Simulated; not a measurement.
# Sc3Ta: what a guessed cell relaxes into

The task: take a trial cell of Sc3Ta to zero force and stress.

Method: DFT PBE, scalar-relativistic, plane waves, PAW.

1 further run of the same task is left out (it didn't finish).

## 1. The structure to begin with

It takes space group P6_3/mmc (No. 194, hexagonal). Conventional cell: a = 6.490 Å, b = 6.490 Å, c = 5.273 Å, α = 90.00°, β = 90.00°, γ = 120.00°. Sc (site symmetry mm2) has 8 Sc at 3.14 to 3.35 Å and 4 Ta at 3.25 to 3.27 Å as nearest neighbours. Around Ta (site symmetry -6m2) lie 12 Sc at 3.25 to 3.27 Å.

Coordinates:

```cif
data_structure
_symmetry_space_group_name_H-M 'P6_3/mmc'
_symmetry_Int_Tables_number 194
_cell_length_a 6.4898
_cell_length_b 6.4898
_cell_length_c 5.2727
_cell_angle_alpha 90.000
_cell_angle_beta 90.000
_cell_angle_gamma 120.000
_cell_volume 192.32
loop_
_atom_site_label
_atom_site_type_symbol
_atom_site_symmetry_multiplicity
_atom_site_Wyckoff_symbol
_atom_site_fract_x
_atom_site_fract_y
_atom_site_fract_z
_atom_site_occupancy
Sc1 Sc 6 h 0.32298 0.16149 0.75000 1
Ta1 Ta 2 d 0.66667 0.33333 0.25000 1
```

A structure generator made this guess: species swapped into a database cell of BaCa3 (P6_3/mmc, No. 194), with Ta on the Ba sites and Sc on the Ca sites. Lengths come from tabulated atomic sizes and are only a guess.

## 2. The guess as it stands, on a coarse mesh

File input.yaml:

```yaml
crystal:
  lattice:
    - [6.48978227, 0.0, 0.0]
    - [-3.24489113, 5.62031631, 0.0]
    - [0.0, 0.0, 5.27272425]
  atoms:
    - { symbol: Sc, position: [0.322981, 0.1614905, 0.75] }
    - { symbol: Sc, position: [0.8385095, 0.1614905, 0.75] }
    - { symbol: Sc, position: [0.8385095, 0.677019, 0.75] }
    - { symbol: Sc, position: [0.677019, 0.8385095, 0.25] }
    - { symbol: Sc, position: [0.1614905, 0.8385095, 0.25] }
    - { symbol: Sc, position: [0.1614905, 0.322981, 0.25] }
    - { symbol: Ta, position: [0.66666667, 0.33333333, 0.25] }
    - { symbol: Ta, position: [0.33333333, 0.66666667, 0.75] }
basis:
  ecutwfc: 420
kpoints:
  mp_grid: { grid: [3, 3, 4] }
hamiltonian:
  xc: pbe
scf:
  occupations: { method: gaussian, width: 0.1 }
  lower_state_search: "off"
output:
  forces: true
  stress: true
  eigenvalues: true
```

The run is started by

```
$ dft run input.yaml --threads 1 --pin off --max-ram 2560MiB --backend cpu --events-out ev --progress --plain --runs-dir out
```

What it wrote, cut to the lines that bear on the results:

```text
Warning: RAYON_NUM_THREADS=1 ignored (pool sized by the plan → 1); use --threads N
[...]
Pseudopotentials: kind: paw
Pseudopotential: Sc, paw, valence charge 11, recommended cutoff 420 eV (normal), Sc.paw
Pseudopotential: Ta, paw, valence charge 13, recommended cutoff 420 eV (normal), Ta.paw
Functional definition: PBE
[...]
Crystal: 8 atoms, lattice volume = 192.321 Å³
Basis set: ecut = 420 eV, 3713 PW (Γ), exchange–correlation on 90×90×72 points (8 copies of the dense FFT grid, shifted against one another)
Bands: 56, of which v1, the nominal top of the filled ones, is band 46 counted from 1 (45 counted from 0)
Symmetry: 24 space group operations
Space group: P63/mmc (ITA 194), of the structure as read, at distance tolerance 5.8e-5 Å
[...]
Entropy (-TS):   -0.088557 eV (-11.070 meV/atom)
Fermi energy:    10.373558 eV
[...]
--- Forces (eV/Å), atoms counted from 1 ---
  atom   1  Sc     0.63594834     0.36716495    -0.00000000
  atom   2  Sc    -0.63594834     0.36716495    -0.00000000
  atom   3  Sc    -0.00000000    -0.73432990     0.00000000
  atom   4  Sc    -0.63594834    -0.36716495     0.00000000
  atom   5  Sc     0.63594834    -0.36716495     0.00000000
  atom   6  Sc     0.00000000     0.73432990    -0.00000000
  atom   7  Ta    -0.00000000    -0.00000000    -0.00000000
  atom   8  Ta     0.00000000     0.00000000     0.00000000
[...]
--- Stress (GPa, compression-positive) ---
       -5.070080      -0.000000       0.000000
       -0.000000      -5.070080       0.000000
        0.000000       0.000000      -7.019257
  P = ⅓ Tr σ = -5.7198 GPa (-57.198 kbar)
--- Band table (eV; the first three rows and the last of 9) ---
[...]
```

Wall time 6.5 s (1 thread of Intel Xeon at 2.70GHz, shared host); peak memory 0.48 GiB.

From the probe: pressure -5.7 GPa, largest force 0.73 eV/Å, gap on this mesh none (metal). A cheap, loose relaxation comes first.

[end of part 1 of 3]
